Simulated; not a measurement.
# SiO2: element swaps in one structure

What happens to the structure of SiO2 under O → S, Si → Pb? Each swap replaces an element on all its sites; cell and atoms are relaxed again.

Method: DFT r2SCAN, scalar-relativistic, plane waves, PAW.

1 further run of the same task is left out (set aside as unsound or not needed). Runs told in other sessions of the task aren't counted.

### 1 Starting point

Symmetry: P6_322, No. 182, hexagonal system. The conventional cell has a = 5.036 Å, b = 5.036 Å, c = 8.565 Å, α = 90.00°, β = 90.00°, γ = 120.00°. Around Si (site symmetry 3) lie 4 O at 1.60 to 1.61 Å. O (site symmetry 2) has 2 Si at 1.61 Å in its first shell of neighbours. Around O (site symmetry 32) lie 2 Si at 1.60 Å.

Coordinates:

```
Si O
1.0
     5.03608    0.00000    0.00000
    -2.51804    4.36137    0.00000
     0.00000    0.00000    8.56508
Si O
4 8
Direct
  0.66667 0.33333 0.93705
  0.66667 0.33333 0.56295
  0.33333 0.66667 0.06295
  0.33333 0.66667 0.43705
  0.00000 0.41331 0.00000
  0.41331 0.41331 0.50000
  0.58669 0.00000 0.50000
  0.58669 0.58669 0.00000
  0.00000 0.58669 0.50000
  0.66667 0.33333 0.75000
  0.33333 0.66667 0.25000
  0.41331 0.00000 0.00000
```

It goes back to an entry of the Materials Project, which need not be the stable form.

It is the result of an earlier relaxation at this level (volume 15.68 Å³/atom; gap on the mesh: 6.18 eV).

### 2 Swap O → S, Si → Pb

PbS2 starts from the relaxed positions of SiO2, with all lengths scaled by 1.275, a guess from tabulated radii.

### 3 Probe: one point at the start (PbS2)

input.yaml

```yaml
crystal:
  lattice:
    - [6.4229174378, 0.0, 0.0]
    - [-3.2114587189, 5.5624096675, 0.0]
    - [0.0, 0.0, 10.923742032]
  atoms:
    - { symbol: Pb, position: [0.6666666667, 0.3333333333, 0.9370460701] }
    - { symbol: Pb, position: [0.6666666667, 0.3333333333, 0.5629539299] }
    - { symbol: Pb, position: [0.3333333333, 0.6666666667, 0.0629539299] }
    - { symbol: Pb, position: [0.3333333333, 0.6666666667, 0.4370460701] }
    - { symbol: S, position: [0.0, 0.4133082063, 0.0] }
    - { symbol: S, position: [0.4133082063, 0.4133082063, 0.5] }
    - { symbol: S, position: [0.5866917937, 0.0, 0.5] }
    - { symbol: S, position: [0.5866917937, 0.5866917937, 0.0] }
    - { symbol: S, position: [0.0, 0.5866917937, 0.5] }
    - { symbol: S, position: [0.6666666667, 0.3333333333, 0.75] }
    - { symbol: S, position: [0.3333333333, 0.6666666667, 0.25] }
    - { symbol: S, position: [0.4133082063, 0.0, 0.0] }
basis:
  ecutwfc: 500
kpoints:
  mp_grid: { grid: [3, 3, 2] }
hamiltonian:
  xc: r2scan
scf:
  occupations: { method: gaussian, width: 0.1 }
output:
  forces: true
  stress: true
  eigenvalues: true
```

Command:

```bash
$ dft run input.yaml --threads 2 --pin off --max-ram 5120MiB --backend cpu --events-out ev --progress --plain --runs-dir out
```

What it wrote:

```text
[... 36 lines left out ...]
SCF 1 converged in 7 iterations: F = -54896.201165 eV  dr2 = 4.11e-8
SCF converged after 7 iterations
Free energy (F): -54896.201165 eV
Harris-Foulkes:  -54896.201165 eV  (|F-HF|=7.46e-8)
Internal energy: -54896.201165 eV  (E = F + TS)
E sigma→0 (E₀):  -54896.201165 eV
Fermi energy:    3.578797 eV
--- Per-component energies (eV) ---
  E_band       = -820.606464
  E_kinetic    = 2157.094478
  E_local      = -10920.824756  (includes V_loc(G=0)·N_el)
  E_nonlocal   = 1662.308899
  E_hartree    = 4537.239449
  E_xc         = -1593.392316
  E_vxc        = -1376.144785  (∫ρ·V_xc dr)
  E_paw        = -46666.578243  (= ΣΔE_a)
  E_vpaw       = -1498.295489  (= ΣTr[D̂ρ^β])
  E_aug_tail   = 0.000087  (compensation charges beyond the density's cutoff)
  E_vtau       = 80.780489  (kinetic-family band-sum trace: ∫τ·v_τ [+ j·A + Jᵃ·Aᵃ] dr)
  E_ewald      = -4075.032639
  E_core_change = 2.983876  (= ΣΔE_core)
  E_smearing   = -0.000000  (= −TS)
  E_closure    = 0.000000  (closes the sum)
  Σ components = -54896.201165   (vs F -54896.201165, Δ=0.00e0)
--- Forces (eV/Å), atoms counted from 1 ---
  atom   1  Pb     0.00000000     0.00000000     0.46594261
  atom   2  Pb    -0.00000000    -0.00000000    -0.46594261
  atom   3  Pb     0.00000000     0.00000000    -0.46594261
  atom   4  Pb    -0.00000000     0.00000000     0.46594261
  atom   5  S      3.37226283    -5.84093056    -0.00000000
  atom   6  S     -3.37226283    -5.84093056    -0.00000000
  atom   7  S      6.74452567     0.00000000    -0.00000000
  atom   8  S      3.37226283     5.84093056     0.00000000
  atom   9  S     -3.37226283     5.84093056     0.00000000
  atom  10  S      0.00000000    -0.00000000     0.00000000
  atom  11  S      0.00000000     0.00000000    -0.00000000
  atom  12  S     -6.74452567     0.00000000     0.00000000
  max |Σ_I F_I| component: 1.78e-15 eV/Å
--- Stress (GPa, compression-positive) ---
       51.281887       0.000000      -0.000000
        0.000000      51.281887       0.000000
       -0.000000       0.000000      52.398941
  P = ⅓ Tr σ = 51.6542 GPa (516.542 kbar)
--- Band table (eV; the first three rows and the last of 6) ---
  k-point 0: bands = ["-16.6646", "-16.6646", "-16.6604", "-16.6604", "-16.6526", "-16.5585", "-16.2833", "-16.0743", "-16.0438", "-16.0438", "-16.0382", "-16.0382", "-15.3605", "-15.3605", "-15.3446", "-15.3446", "-15.2695", "-15.2695", "-15.2554", "-15.2554", "-14.1041", "-13.4526", "-11.6809", "-9.7603", "-9.0193", "-9.0193", "-8.9772", "-8.9772", "-8.8862", "-6.5544", "-3.4714", "-2.6681", "-2.6681", "-2.6339", "-2.3988", "-2.3988", "0.3945", "0.6578", "1.0000", "1.0000", "1.1159", "1.3083", "1.3083", "1.4860", "1.4860", "2.1904", "2.1904", "2.5656", "2.5656", "2.6976", "2.7334", "2.7334", "4.4201", "6.4339", "7.3829", "8.0636", "8.0636", "8.2703", "8.4474", "8.4474", "8.6096"]
  k-point 1: bands = ["-16.6635", "-16.6635", "-16.6615", "-16.6615", "-16.6148", "-16.6148", "-16.1735", "-16.1735", "-16.0432", "-16.0432", "-16.0388", "-16.0388", "-15.3601", "-15.3601", "-15.3449", "-15.3449", "-15.2709", "-15.2709", "-15.2542", "-15.2542", "-13.8260", "-13.8260", "-10.9216", "-10.9216", "-9.0094", "-9.0094", "-8.9873", "-8.9873", "-7.5444", "-7.5444", "-2.9717", "-2.9717", "-2.6623", "-2.6623", "-2.4008", "-2.4008", "0.6172", "0.6172", "0.8778", "0.8778", "1.2416", "1.2416", "1.5787", "1.5787", "1.8040", "1.8040", "2.1505", "2.1505", "2.5779", "2.5779", "2.6287", "2.6287", "5.6617", "5.6617", "7.7010", "7.7010", "7.7778", "7.7778", "8.8486", "8.8486", "9.0790"]
  k-point 2: bands = ["-16.6674", "-16.6668", "-16.6629", "-16.6564", "-16.6008", "-16.4794", "-16.3869", "-16.1958", "-16.0664", "-16.0440", "-16.0369", "-16.0327", "-15.3447", "-15.3407", "-15.3294", "-15.3258", "-15.2906", "-15.2847", "-15.2770", "-15.2704", "-13.6458", "-12.9865", "-12.3113", "-11.3083", "-9.0756", "-9.0650", "-9.0271", "-8.9338", "-7.2296", "-5.5796", "-4.6206", "-3.2259", "-2.4249", "-2.2417", "-1.9844", "-1.6717", "0.3462", "0.5980", "0.7394", "0.7571", "0.8849", "0.9601", "1.2452", "1.6152", "1.6382", "1.6881", "1.9472", "2.0730", "2.1661", "2.3331", "2.4442", "2.5300", "5.2935", "7.1105", "7.5279", "8.2791", "8.4995", "8.5872", "9.2050", "9.2077", "9.5180"]
  k-point 5: bands = ["-16.6683", "-16.6683", "-16.6609", "-16.6609", "-16.5071", "-16.5071", "-16.3507", "-16.3507", "-16.0556", "-16.0556", "-16.0308", "-16.0308", "-15.3211", "-15.3211", "-15.3200", "-15.3200", "-15.2981", "-15.2981", "-15.2930", "-15.2930", "-13.0128", "-13.0128", "-12.2736", "-12.2736", "-9.1145", "-9.1145", "-8.9890", "-8.9890", "-5.9160", "-5.9160", "-4.2872", "-4.2872", "-1.9649", "-1.9649", "-1.7529", "-1.7529", "0.3235", "0.3235", "0.5278", "0.5278", "0.8107", "0.8107", "1.4711", "1.4711", "1.7410", "1.7410", "1.8544", "1.8544", "2.0472", "2.0472", "2.4954", "2.4954", "6.2467", "6.2467", "7.8624", "7.8624", "9.3014", "9.3014", "9.3790", "9.3790", "9.5962"]
```

It took 18 s on 2 threads of Arm Neoverse V1, shared host; peak memory 1.2 GiB.

From the probe: pressure 51.7 GPa, largest force 6.74 eV/Å, gap on this mesh 1.69 eV. Stress or forces are large, so a loose relaxation on a coarse mesh comes first.

(Part 1 of 3 ends here.)
